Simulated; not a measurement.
# Si₇Ge with one Si vacancy: an atom moving towards a vacancy, part 3 of 3

A grid of calculations on Si₇Ge with one Si vacancy (15 atoms in the cell), to see where the energy is lowest and how it rises around there.

DFT PBE, scalar-relativistic, plane waves, PAW.

### Step 12. Grid point (0.000, 0.500 Å)

File input.yaml:

```yaml
crystal:
  lattice:
    - [-5.5004980758, 5.5004980758, 0.0]
    - [0.0, 5.5004980758, -5.5004980758]
    - [-5.5004980758, 0.0, -5.5004980758]
  atoms:
    - { symbol: Si, position: [0.1264522033, 0.1264522033, 0.6206433901] }
    - { symbol: Si, position: [0.0, 0.5, 0.0] }
    - { symbol: Si, position: [0.5, 0.0, 0.5] }
    - { symbol: Si, position: [0.0, 0.5, 0.5] }
    - { symbol: Si, position: [0.5, 0.0, 0.0] }
    - { symbol: Si, position: [0.0, 0.0, 0.5] }
    - { symbol: Si, position: [0.5368193561, 0.5368193561, -0.074504275] }
    - { symbol: Si, position: [0.6264522033, 0.6264522033, 0.6264522033] }
    - { symbol: Si, position: [0.1264522033, 0.1264522033, 0.1264522033] }
    - { symbol: Si, position: [0.6264522033, 0.1206433901, 0.6264522033] }
    - { symbol: Si, position: [0.1264522033, 0.6206433901, 0.1264522033] }
    - { symbol: Si, position: [0.1206433901, 0.6264522033, 0.6264522033] }
    - { symbol: Si, position: [0.6206433901, 0.1264522033, 0.1264522033] }
    - { symbol: Ge, position: [0.0, 0.0, 0.0] }
    - { symbol: Ge, position: [0.5, 0.5, 0.5] }
basis:
  ecutwfc: 420
kpoints:
  mp_grid: { grid: [4, 4, 4] }
hamiltonian:
  xc: pbe
  pseudopotentials: { kind: paw, paw: { folder: soft_1 } }
scf:
  occupations: { method: gaussian, width: 0.05 }
output:
  forces: true
  stress: true
  eigenvalues: true
  write_density: true
  write_potential: true
  elf: true
  volumetric_format: npy
```

Started as:

```sh
> dft run input.yaml --threads 4 --pin off --max-ram 8192MiB --backend cpu --events-out ev --progress --plain --runs-dir out
```

The log of the run (excerpt; [...] marks lines left out):

```text
[...]
SCF converged after 11 iterations
Free energy (F): -16850.410374 eV
[...]
E sigma→0 (E₀):  -16850.407432 eV
Entropy (-TS):   -0.005884 eV (-0.392 meV/atom)
Fermi energy:    5.968016 eV
[...]
--- Forces (eV/Å), atoms counted from 1 ---
  atom   1  Si    -0.02988550    -0.10106392    -0.02988550
  atom   2  Si     0.01671947    -0.02328661    -0.05809794
  atom   3  Si     0.26342781     0.25089172    -0.16047413
[...]
  atom   5  Si    -0.05809794    -0.02328661     0.01671947
  atom   6  Si     0.01682628     0.04415784     0.01682628
  atom   7  Si    -6.05320885    -6.76235178    -6.05320885
  atom   8  Si     5.35428112     4.87329875     5.35428112
[...]
--- Stress (GPa, compression-positive) ---
        1.471209       2.281794       3.237985
        2.281794      -0.749085       2.281794
        3.237985       2.281794       1.471209
  P = ⅓ Tr σ = 0.7311 GPa (7.311 kbar)
--- Band table (eV; the first three rows and the last of 24) ---
[...]
```

It took 15 s on 4 threads of Arm Neoverse V2, shared host; peak memory 0.92 GiB.

### Step 13. Point (0.000, 0.000 Å)

input.yaml: that of step 12 with these lines changed.

```diff
@@ -12,3 +12,3 @@
     - { symbol: Si, position: [0.0, 0.0, 0.5] }
-    - { symbol: Si, position: [0.5368193561, 0.5368193561, -0.074504275] }
+    - { symbol: Si, position: [0.5, 0.5, 0.0] }
     - { symbol: Si, position: [0.6264522033, 0.6264522033, 0.6264522033] }
```

Started as:

```sh
> dft run input.yaml --threads 4 --pin off --max-ram 8192MiB --backend cpu --events-out ev --progress --plain --runs-dir out
```

The log of the run (excerpt; [...] marks lines left out):

```text
[...]
SCF converged after 10 iterations
Free energy (F): -16852.538494 eV
[...]
E sigma→0 (E₀):  -16852.535544 eV
Entropy (-TS):   -0.005899 eV (-0.393 meV/atom)
Fermi energy:    6.050999 eV
[...]
--- Forces (eV/Å), atoms counted from 1 ---
  atom   1  Si     0.00081045     0.00081045     0.00081045
  atom   2  Si     0.01096933    -0.04608430    -0.04608430
  atom   3  Si     0.02630148    -0.00136418    -0.00136418
[...]
  atom   5  Si    -0.04608430    -0.04608430     0.01096933
  atom   6  Si    -0.00136418     0.02630148    -0.00136418
  atom   7  Si    -0.04608430     0.01096933    -0.04608430
  atom   8  Si    -0.10776248     0.12316763    -0.10776248
[...]
--- Stress (GPa, compression-positive) ---
       -1.293687      -0.211824      -0.211824
       -0.211824      -1.293687      -0.211824
       -0.211824      -0.211824      -1.293687
  P = ⅓ Tr σ = -1.2937 GPa (-12.937 kbar)
--- Band table (eV; the first three rows and the last of 13) ---
[...]
```

Wall time 7.8 s (4 threads of Arm Neoverse V2, shared host); peak memory 0.79 GiB.

### Step 14. All points together

63 points were computed. Energies in eV, from the lowest computed point:

| shift of Si7 across the path, along a normal (Å) ↓, path of Si7 from its site (0) to the vacancy (1), 2.373 Å → | −0.167 | 0.000 | 0.167 | 0.333 | 0.500 | 0.667 | 0.833 | 1.000 | 1.167 |
| --- | --- | --- | --- | --- | --- | --- | --- | --- | --- |
| 0.500 | 3.34 | 2.13 | 1.29 | 1.16 | 1.23 | 1.03 | 0.85 | 1.12 | 1.77 |
| 0.333 | 1.35 | 0.82 | 0.64 | 0.92 | 1.16 | 0.96 | 0.63 | 0.69 | 1.13 |
| 0.167 | 0.42 | 0.18 | 0.31 | 0.81 | 1.14 | 0.92 | 0.48 | 0.37 | 0.65 |
| 0.000 | 0.18 | 0.00 | 0.21 | 0.78 | 1.14 | 0.92 | 0.44 | 0.26 | 0.47 |
| −0.167 | 0.40 | 0.13 | 0.28 | 0.81 | 1.17 | 0.97 | 0.55 | 0.45 | 0.74 |
| −0.333 | 0.93 | 0.48 | 0.46 | 0.89 | 1.24 | 1.11 | 0.88 | 1.09 | 1.68 |
| −0.500 | 1.62 | 0.96 | 0.72 | 1.00 | 1.34 | 1.36 | 1.51 | 2.37 | 3.67 |

On the same grid, largest force on an atom (eV/Å):

| shift of Si7 across the path, along a normal (Å) ↓, path of Si7 from its site (0) to the vacancy (1), 2.373 Å → | −0.167 | 0.000 | 0.167 | 0.333 | 0.500 | 0.667 | 0.833 | 1.000 | 1.167 |
| --- | --- | --- | --- | --- | --- | --- | --- | --- | --- |
| 0.500 | 16.6 | 10.9 | 5.2 | 1.9 | 0.8 | 0.9 | 1.4 | 3.0 | 4.3 |
| 0.333 | 8.4 | 5.7 | 2.8 | 1.4 | 0.9 | 1.0 | 1.2 | 2.5 | 3.7 |
| 0.167 | 3.3 | 2.3 | 1.5 | 1.4 | 0.9 | 1.1 | 1.1 | 1.4 | 2.3 |
| 0.000 | 0.8 | 0.3 | 1.1 | 1.5 | 0.8 | 1.2 | 1.0 | 0.2 | 0.8 |
| −0.167 | 2.5 | 1.6 | 1.3 | 1.5 | 0.6 | 1.2 | 1.5 | 2.3 | 3.5 |
| −0.333 | 4.0 | 2.7 | 1.5 | 1.4 | 0.7 | 1.4 | 2.8 | 5.6 | 8.5 |
| −0.500 | 4.7 | 3.4 | 1.7 | 1.3 | 0.9 | 1.9 | 5.0 | 10.6 | 16.4 |

On the same grid, pressure (GPa):

```csv
"shift of Si7 across the path, along a normal (Å) ↓, path of Si7 from its site (0) to the vacancy (1), 2.373 Å →",−0.167,0.000,0.167,0.333,0.500,0.667,0.833,1.000,1.167
0.500,2.49,0.73,−1.06,−2.26,−2.76,−2.53,−1.72,−0.46,0.85
0.333,0.69,−0.51,−1.75,−2.60,−2.96,−2.69,−1.95,−0.83,0.30
0.167,−0.18,−1.12,−2.10,−2.78,−3.08,−2.81,−2.12,−1.12,−0.14
0.000,−0.40,−1.29,−2.21,−2.85,−3.12,−2.85,−2.17,−1.24,−0.33
−0.167,−0.17,−1.16,−2.14,−2.81,−3.09,−2.79,−2.08,−1.08,−0.11
−0.333,0.31,−0.84,−1.97,−2.69,−2.97,−2.61,−1.75,−0.51,0.73
−0.500,0.93,−0.41,−1.71,−2.52,−2.77,−2.29,−1.11,0.66,2.46
```

Energy (eV) at eleven even steps along the easiest path on the interpolated surface, from (0.000, 0.000 Å): 0.00, 0.09, 0.32, 0.62, 0.98, 1.13, 1.09, 0.82, 0.55, 0.36, 0.26.

### Step 15. What came out

This closing draws on all 3 parts. Changes of volume or cell count from the first structure of part 1.

| quantity | value |
| --- | --- |
| relaxed cell | a = 5.500 Å, b = 5.500 Å, c = 5.500 Å, α = 90.00°, β = 90.00°, γ = 90.00° |
| space group (0.01 Å) | P-43m (No. 215) |
| volume | 20.80 Å³/atom |
| lowest point | (0.000, 0.000 Å) [nearest 3 Si at 2.37 Å] |
| highest computed point | (1.167, −0.500 Å), 3.67 eV above the lowest |
| largest force on an atom (eV/Å) | 0.2 at (1.000, 0.000 Å) to 16.6 at (−0.167, 0.500 Å); 0.3 at the lowest point |
| pressure (GPa) | −3.12 at (0.500, 0.000 Å) to 2.49 at (−0.167, 0.500 Å); −1.29 at the lowest point |
| time for all points | 14 min on 4 threads, shared host |

The cell grew by 1.9 % in volume on relaxing. The lowest computed point is at (0.000, 0.000 Å) [nearest 3 Si at 2.37 Å]. There is a further well near (1.000, 0.000 Å) [nearest 2 Si and 1 Ge at 2.38 Å] (0.26 eV above the lowest at that grid point). The highest computed point, (1.167, −0.500 Å) [nearest 1 Ge at 1.82 Å], lies 3.67 eV above the lowest. On the interpolated surface the easiest way out of the lowest well to the well at (1.000, 0.000 Å) [nearest 2 Si and 1 Ge at 2.38 Å] passes a barrier of about 1.1 eV. Round the minimum the two coordinates are nearly uncoupled. On the straight path the highest point lies 1.14 eV above the atom's own site, and half-way the best sideways shift on the grid brings the energy to 1.14 eV. The host is rigid, so neighbours can't give way, and a relaxed barrier would differ. The gap on the mesh closes on part of the grid. Where forces pass 15 eV/Å atoms stand far too close, the PAW spheres overlap strongly and those numbers are rough.

The gaps are Kohn-Sham values of a semilocal functional, not quasiparticle or optical gaps. Such gaps usually fall short of the measured ones.
